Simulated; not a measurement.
# AlGaN2: exchanged sites

Aim: for AlGaN2, find the cost of antisite disorder.

Program: an electronic-structure code. Level of theory: DFT PBE, scalar-relativistic, plane waves, PAW. These are calculated values, not measurements.

1 further run of the same task is left out (set aside as unsound or not needed).

## (1) The structure to begin with

Symmetry: P3m1, No. 156, trigonal system. The conventional cell has a = 3.172 Å, b = 3.172 Å, c = 5.143 Å, α = 90.00°, β = 90.00°, γ = 120.00°. Around Al (site symmetry 3m) lie 4 N at 1.91 to 1.92 Å. Ga (site symmetry 3m) is surrounded by 4 N at 1.95 to 1.98 Å. N (site symmetry 3m) has 3 Al at 1.92 Å and 1 Ga at 1.98 Å in its first shell of neighbours. N (site symmetry 3m) is surrounded by 1 Al at 1.91 Å and 3 Ga at 1.95 Å.

Coordinates:

```
CELL_PARAMETERS angstrom
3.17221 0.00000 0.00000
-1.58611 2.74722 0.00000
0.00000 0.00000 5.14280
ATOMIC_POSITIONS crystal
Al 0.00000 0.00000 0.99929
Ga 0.66667 0.33333 0.49727
N 0.66667 0.33333 0.11166
N 0.00000 0.00000 0.62817
```

It goes back to an entry of the Materials Project, which need not be the stable form.

It is the result of an earlier relaxation at this level (volume 11.20 Å³/atom; gap on the mesh: 2.69 eV).

Its energy, with the smearing taken to zero, is -5092.1355 eV for the 4-atom cell on a 12×12×6 mesh; differences below count from it.

## (2) Cell: Al and Ga exchanged on 2 pairs of sites drawn at random in a supercell of the crystal

In a supercell of the relaxed crystal with 16 atoms, 2 Al and as many Ga trade places (50 % of the Al sites); all atoms are shaken by 0.02 Å.

The cell holds 4 Ga, 4 Al, 8 N: a = 6.042 Å, b = 6.042 Å, c = 6.344 Å, α = 105.22°, β = 105.22°, γ = 116.67°.

## (3) Relaxing on a coarse mesh

A cheap relaxation: coarse mesh, no symmetry, loose thresholds.

Contents of input.yaml:

```yaml
crystal:
  lattice:
    - [-1.5861060108, 2.747216197, -5.1427996613]
    - [-1.5861060108, 2.747216197, 5.1427996613]
    - [6.3444240434, -1.0e-10, 0.0]
  atoms:
    - { symbol: Ga, position: [0.0006317337, 0.997048148, 0.4975042355] }
    - { symbol: Al, position: [0.4964639318, 0.4973077435, 0.5033605506] }
    - { symbol: Ga, position: [0.998429268, 0.996831555, 0.0020395519] }
    - { symbol: Al, position: [0.5026807748, 0.5005809178, 0.0041967941] }
    - { symbol: Ga, position: [0.9254751632, 0.418376354, 0.3385997514] }
    - { symbol: Al, position: [0.4171076136, 0.9144325289, 0.3309865342] }
    - { symbol: Al, position: [0.9117053574, 0.4046609457, 0.8303592865] }
    - { symbol: Ga, position: [0.4136553659, 0.9156524893, 0.8365851028] }
    - { symbol: "N", position: [0.1118393301, 0.2233490512, 0.3333128476] }
    - { symbol: "N", position: [0.6058425278, 0.7170644037, 0.3275712541] }
    - { symbol: "N", position: [0.111075986, 0.2257614042, 0.8283292826] }
    - { symbol: "N", position: [0.6098690178, 0.7265666277, 0.8377634005] }
    - { symbol: "N", position: [0.1934769937, 0.815999264, 0.5022253033] }
    - { symbol: "N", position: [0.6832323794, 0.3086688544, 0.5029455324] }
    - { symbol: "N", position: [0.1913600101, 0.8170055377, 0.0033799932] }
    - { symbol: "N", position: [0.6890523713, 0.3233448601, 0.0053902824] }
  symmetry: { detect: false }
basis:
  ecutwfc: 420
kpoints:
  mp_grid: { grid: [3, 3, 3], shift: [0.0, 0.0, 0.0] }
hamiltonian:
  xc: pbe
scf:
  occupations: { method: gaussian, width: 0.1 }
  lower_state_search: "off"
output:
  forces: true
  stress: true
  eigenvalues: true
relax:
  adjacent_minimum: "off"
  f_tol: 0.04
  max_steps: 50
  cell: { stress_tol: 0.3 }
```

Launch:

```
> dft run input.yaml --threads 4 --pin off --max-ram 9216MiB --backend cpu --events-out ev --progress --plain --runs-dir out
```

The log of the run (excerpt; [...] marks lines left out):

```text
Warning: RAYON_NUM_THREADS=4 ignored (pool sized by the plan → 4); use --threads N
[...]
Pseudopotentials: kind: paw
Pseudopotential: Ga, paw, valence charge 13, recommended cutoff 420 eV (normal), Ga.paw
Pseudopotential: Al, paw, valence charge 3, recommended cutoff 420 eV (normal), Al.paw
Pseudopotential: N, paw, valence charge 5, recommended cutoff 420 eV (normal), N.paw
Functional definition: PBE
[...]
Crystal: 16 atoms, lattice volume = 179.273 Å³
Basis set: ecut = 420 eV, 3525 PW (Γ), exchange–correlation on 90×90×90 points (8 copies of the dense FFT grid, shifted against one another)
Bands: 68, of which v1, the nominal top of the filled ones, is band 52 counted from 1 (51 counted from 0)
Symmetry: 1 space group operations
[...]
relax step   2: F+E_penalty+E_count = -20368.49282403 eV  Δ(F+E_penalty+E_count) = -2.935e-1 eV  max|allowed force component| = 7.303e-1 eV/Å  Δτ_max = 0.0557 Å  P = -0.043 GPa  Ω = 179.363 Å³  energy of the carried Pulay correction = -2.782e-4 eV  (7 SCF iters, dr2 threshold 1.60e-6 eV, accepted)
[...]
relax step   3: F+E_penalty+E_count = -20368.57850177 eV  Δ(F+E_penalty+E_count) = -8.568e-2 eV  max|allowed force component| = 2.415e-2 eV/Å  Δτ_max = 0.0439 Å  P = -0.070 GPa  Ω = 179.215 Å³  energy of the carried Pulay correction = +1.792e-4 eV  (6 SCF iters, dr2 threshold 1.60e-6 eV, accepted)
[...]
SCF iter   4: F=-20368.578527 eV  HF=-20368.578527 eV  |F-HF|=2.41e-7  |Δ(HF+E_count)|=   2.37e-7  Δρ=3.91e-6  dr2=4.34e-9  ethr=5.54e-12  ⟨swp⟩=5.1  Hψ=3883  notcnv=0
```

## (4) More of the same log: Al and Ga exchanged on 2 pairs of sites drawn at random in a supercell of the crystal

The log, continued:

```text
SCF 4 converged in 4 iterations: F = -20368.578527 eV  dr2 = 4.34e-9
relax step   4: F+E_penalty+E_count = -20368.57852722 eV  Δ(F+E_penalty+E_count) = -2.544e-5 eV  max|allowed force component| = 2.408e-2 eV/Å  Δτ_max = 0.0000 Å  P = -0.068 GPa  Ω = 179.215 Å³  stress off target by 2.33e-1 GPa  SCF on the basis re-selected at this cell (its energy is not comparable with the rows above)  (4 SCF iters)
basis re-selected at this cell: Δ(F+E_penalty+E_count) = -2.544e-5 eV, ΔP = +0.002 GPa vs the last step (what re-selecting the basis moved, of the pressure what is left beyond the Pulay correction that the steps carried, after the strain that the cell walked since its last selection, with what the two solves' SCF thresholds leave and, on support functions, any second-order correction that the steps lacked; it is no measure of the basis error at this ecutwfc). This SCF's stress stands 2.33e-1 GPa from its target on what of the cell is left free (relax.cell.stress_tol is 3.00e-1 GPa) and its largest allowed force component is 2.41e-2 eV/Å (relax.f_tol is 4.00e-2 eV/Å): within both
SCF converged after 4 iterations
Free energy (F): -20368.578527 eV
Harris-Foulkes:  -20368.578527 eV  (|F-HF|=2.41e-7)
Internal energy: -20368.578527 eV  (E = F + TS)
E sigma→0 (E₀):  -20368.578527 eV
Fermi energy:    9.539909 eV
--- Per-component energies (eV) ---
  E_band       = -22.237726
  E_kinetic    = 1618.602141
  E_local      = -10124.252363  (includes V_loc(G=0)·N_el)
  E_nonlocal   = 2118.476914
  E_hartree    = 4586.717656
  E_xc         = -919.978432
  E_vxc        = -965.096700  (∫ρ·V_xc dr)
  E_paw        = -10862.095581  (= ΣΔE_a)
  E_vpaw       = -1843.403536  (= ΣTr[D̂ρ^β])
  E_aug_tail   = 0.000453  (compensation charges beyond the density's cutoff)
  E_ewald      = -6786.049316
  E_smearing   = -0.000000  (= −TS)
  E_closure    = -0.000000  (closes the sum)
  Σ components = -20368.578527   (vs F -20368.578527, Δ=0.00e0)
--- Forces (eV/Å), atoms counted from 1 ---
  atom   1  Ga    -0.00048871    -0.00930064    -0.00988152
  atom   2  Al    -0.01373802     0.00104629    -0.00686366
  atom   3  Ga     0.00292111     0.00984163     0.00027444
  atom   4  Al     0.02107613    -0.00317684     0.01421197
  atom   5  Ga     0.00238674    -0.00736292    -0.00961728
  atom   6  Al     0.00110199     0.01020100    -0.00669388
  atom   7  Al    -0.00838491    -0.02408050     0.01385724
  atom   8  Ga    -0.01157575    -0.00266335     0.00464079
  atom   9  N     -0.00348879     0.00432087     0.01104473
  atom  10  N      0.00577157    -0.00362503    -0.00700212
  atom  11  N      0.01091181     0.00916526    -0.02131982
  atom  12  N     -0.00342638     0.00463752     0.01093222
  atom  13  N      0.00224445     0.00862599     0.01475274
  atom  14  N      0.00482930    -0.00619895    -0.00400593
  atom  15  N      0.00028874     0.01061115     0.01514375
  atom  16  N     -0.01039530    -0.00207972    -0.01946888
  max |Σ_I F_I| component: 3.82e-5 eV/Å
--- Stress (GPa, compression-positive) ---
       -0.019390       0.010921      -0.084678
        0.010915      -0.025415       0.085139
       -0.084681       0.085145      -0.160238
  P = ⅓ Tr σ = -0.0683 GPa (-0.683 kbar)
--- Band table (eV; the first three rows and the last of 14) ---
  k-point 0: bands = ["-7.2449", "-6.3055", "-6.2873", "-6.0391", "-5.9768", "-5.9185", "-5.7243", "-5.5748", "-4.9624", "-4.9322", "-4.9299", "-4.9104", "-4.8863", "-4.8768", "-4.8399", "-4.8216", "-4.8055", "-4.8007", "-4.7671", "-4.7512", "-4.7260", "-4.2040", "-4.1731", "-3.8663", "-3.8307", "-3.6380", "-3.6001", "-3.3289", "1.5997", "1.9204", "2.0900", "2.1690", "2.3828", "2.6253", "3.6435", "4.5005", "5.8259", "6.1213", "6.4807", "6.4874", "6.5071", "6.5243", "6.5264", "6.5528", "6.6011", "6.6028", "7.2922", "7.3064", "7.3504", "8.0510", "8.0892", "8.1580", "10.9219", "12.6897", "12.8791", "12.9515", "13.0463", "13.4719", "13.5111", "13.9368", "14.6124", "16.1715", "16.5234", "16.5869", "16.8488", "17.8313", "18.0421", "18.4272"]
  k-point 1: bands = ["-6.9672", "-6.4455", "-6.2872", "-6.0350", "-5.9707", "-5.9191", "-5.8416", "-5.5479", "-4.9442", "-4.9285", "-4.9205", "-4.8949", "-4.8862", "-4.8585", "-4.8431", "-4.8230", "-4.8140", "-4.8035", "-4.7831", "-4.7740", "-4.7523", "-4.5890", "-4.1468", "-3.8347", "-3.8276", "-3.7840", "-3.5918", "-3.2692", "1.9913", "2.3969", "2.5704", "2.5960", "2.8171", "3.2866", "3.6328", "4.6239", "5.3852", "5.4003", "5.4138", "5.4415", "5.7301", "6.1437", "6.5643", "6.7748", "6.7976", "6.8218", "6.8665", "6.9560", "7.1876", "7.5285", "7.9037", "7.9438", "12.2983", "13.4692", "13.7062", "13.7485", "14.0097", "14.0653", "14.5112", "14.5606", "15.0043", "16.4324", "16.4708", "16.7119", "16.9103", "17.0419", "17.3090", "17.4769"]
  k-point 2: bands = ["-6.8929", "-6.3708", "-6.2810", "-6.0709", "-6.0287", "-5.9302", "-5.7423", "-5.6372", "-4.9437", "-4.9362", "-4.9216", "-4.9018", "-4.8818", "-4.8719", "-4.8367", "-4.8182", "-4.8106", "-4.8000", "-4.7847", "-4.7606", "-4.7364", "-4.5014", "-4.2476", "-4.0730", "-3.8473", "-3.7389", "-3.6145", "-3.3403", "2.2335", "2.4594", "2.6364", "2.9499", "3.0647", "3.4646", "3.7768", "4.7135", "4.9937", "5.2255", "5.3495", "5.7837", "5.8845", "6.1376", "6.3238", "6.3738", "6.4231", "6.7305", "6.8585", "7.0502", "7.0859", "7.1979", "7.7852", "7.8795", "12.5679", "13.0691", "13.5793", "13.7857", "14.0567", "14.5003", "14.6387", "14.9063", "15.3753", "15.9931", "16.1972", "16.6505", "16.8315", "17.0267", "17.2861", "17.5537"]
  k-point 13: bands = ["-6.6933", "-6.3632", "-6.3212", "-6.1450", "-6.0110", "-5.9669", "-5.7783", "-5.6221", "-4.9427", "-4.9332", "-4.9134", "-4.8969", "-4.8736", "-4.8491", "-4.8319", "-4.8223", "-4.8078", "-4.7876", "-4.7747", "-4.7618", "-4.7414", "-4.4892", "-4.4117", "-4.1372", "-4.0031", "-3.8494", "-3.4389", "-3.3606", "2.4913", "2.5852", "2.8587", "3.2282", "3.3972", "3.6531", "3.8177", "4.6970", "4.7241", "5.2109", "5.2183", "5.3996", "5.4983", "6.2168", "6.3498", "6.3959", "6.4524", "6.7159", "6.7547", "7.0827", "7.1085", "7.1738", "7.3199", "7.6395", "13.0296", "13.1804", "13.6565", "13.8438", "14.0514", "14.4235", "14.9028", "14.9819", "15.4741", "15.6313", "16.0915", "16.3159", "16.7025", "16.9490", "17.4305", "17.7061"]
--- Relaxed structure (3 steps of the walk, 3 accepted, 1 SCFs on fresh bases) ---
  F+E_penalty+E_count = -20368.57852722 eV   max|allowed force component| = 2.408e-2 eV/Å   (the final SCF, on the basis selected at the relaxed cell)
  cell:  # Å, volume = 179.2148 Å³
    - [-1.587913600553903, 2.748397158044273, -5.143477026762948]
    - [-1.58330693844407, 2.7442980760617988, 5.1398665966276]
    - [6.344934842111105, 0.0014397751677259318, 0.002841508494856265]
  atoms:
    - { symbol: Ga, position: [0.00022254573136232247, 0.9999051066001156, 0.5018472660055603] }
    - { symbol: Al, position: [0.5020217348762093, 0.4983050241824476, 0.5006990871640556] }
    - { symbol: Ga, position: [1.0032134949556866, 0.9978758045916848, 0.0008265221643193168] }
    - { symbol: Al, position: [0.49860212127341635, 0.49971854494891704, 0.001234725325829592] }
    - { symbol: Ga, position: [0.9162067283560635, 0.4159051076232509, 0.33381884080343965] }
    - { symbol: Al, position: [0.41913384318859587, 0.915407484323123, 0.3349084269951591] }
    - { symbol: Al, position: [0.915195423454091, 0.4163253273597024, 0.8343625262886611] }
    - { symbol: Ga, position: [0.420280929904042, 0.9148956122312649, 0.8348153270027502] }
    - { symbol: N, position: [0.11506905912273185, 0.23250104106392933, 0.3373923975495166] }
    - { symbol: N, position: [0.5983382327194318, 0.7202678410817438, 0.3312096602921799] }
    - { symbol: N, position: [0.10869806257410898, 0.23713270136300207, 0.8380592581558616] }
    - { symbol: N, position: [0.6044314174088773, 0.7153325570427402, 0.8304964722096425] }
    - { symbol: N, position: [0.19546749766382443, 0.8128579439748174, 0.49812475092533776] }
    - { symbol: N, position: [0.684899068566158, 0.30681510645076526, 0.5042943453365926] }
    - { symbol: N, position: [0.19169707380328782, 0.8025716389073833, 0.00500404167837087] }
    - { symbol: N, position: [0.6884205910021125, 0.31683384345511156, -0.002543944797277056] }
```

Run time: 21 s. Hardware: 4 threads of Intel Xeon at 2.70GHz, shared host; peak memory 0.69 GiB.

Relaxation path:

| step | energy from step 1 (eV/cell) | largest force component (eV/Å) | pressure (GPa) | volume (Å³) |
| --- | --- | --- | --- | --- |
| 1 | 0.0000 | 1.2847 | 0.48 | 179.27 |
| 2 | -0.2935 | 0.7303 | -0.04 | 179.36 |
| 3 | -0.3792 | 0.0242 | -0.07 | 179.21 |
| 4 | -0.3792 | 0.0241 | -0.07 | 179.21 |

Step 1 is the start. Step 4 repeats the geometry before on a plane-wave basis chosen anew for that cell, so the energy can jump there without any move; the table keeps such jumps.

| input's cell | before | after | change |
| --- | --- | --- | --- |
| a (Å) | 6.042 | 6.044 | +0.0 % |
| b (Å) | 6.042 | 6.038 | -0.1 % |
| c (Å) | 6.344 | 6.345 | +0.0 % |
| α (°) | 105.22 | 105.17 | -0.04° |
| β (°) | 105.22 | 105.25 | +0.03° |
| volume (Å³/atom) | 11.20 | 11.20 | -0.0 % |

The largest move, 0.09 Å, apart from the change of the cell, is shared by several atoms, N15 among them.

(Continued in part 2 of 4.)
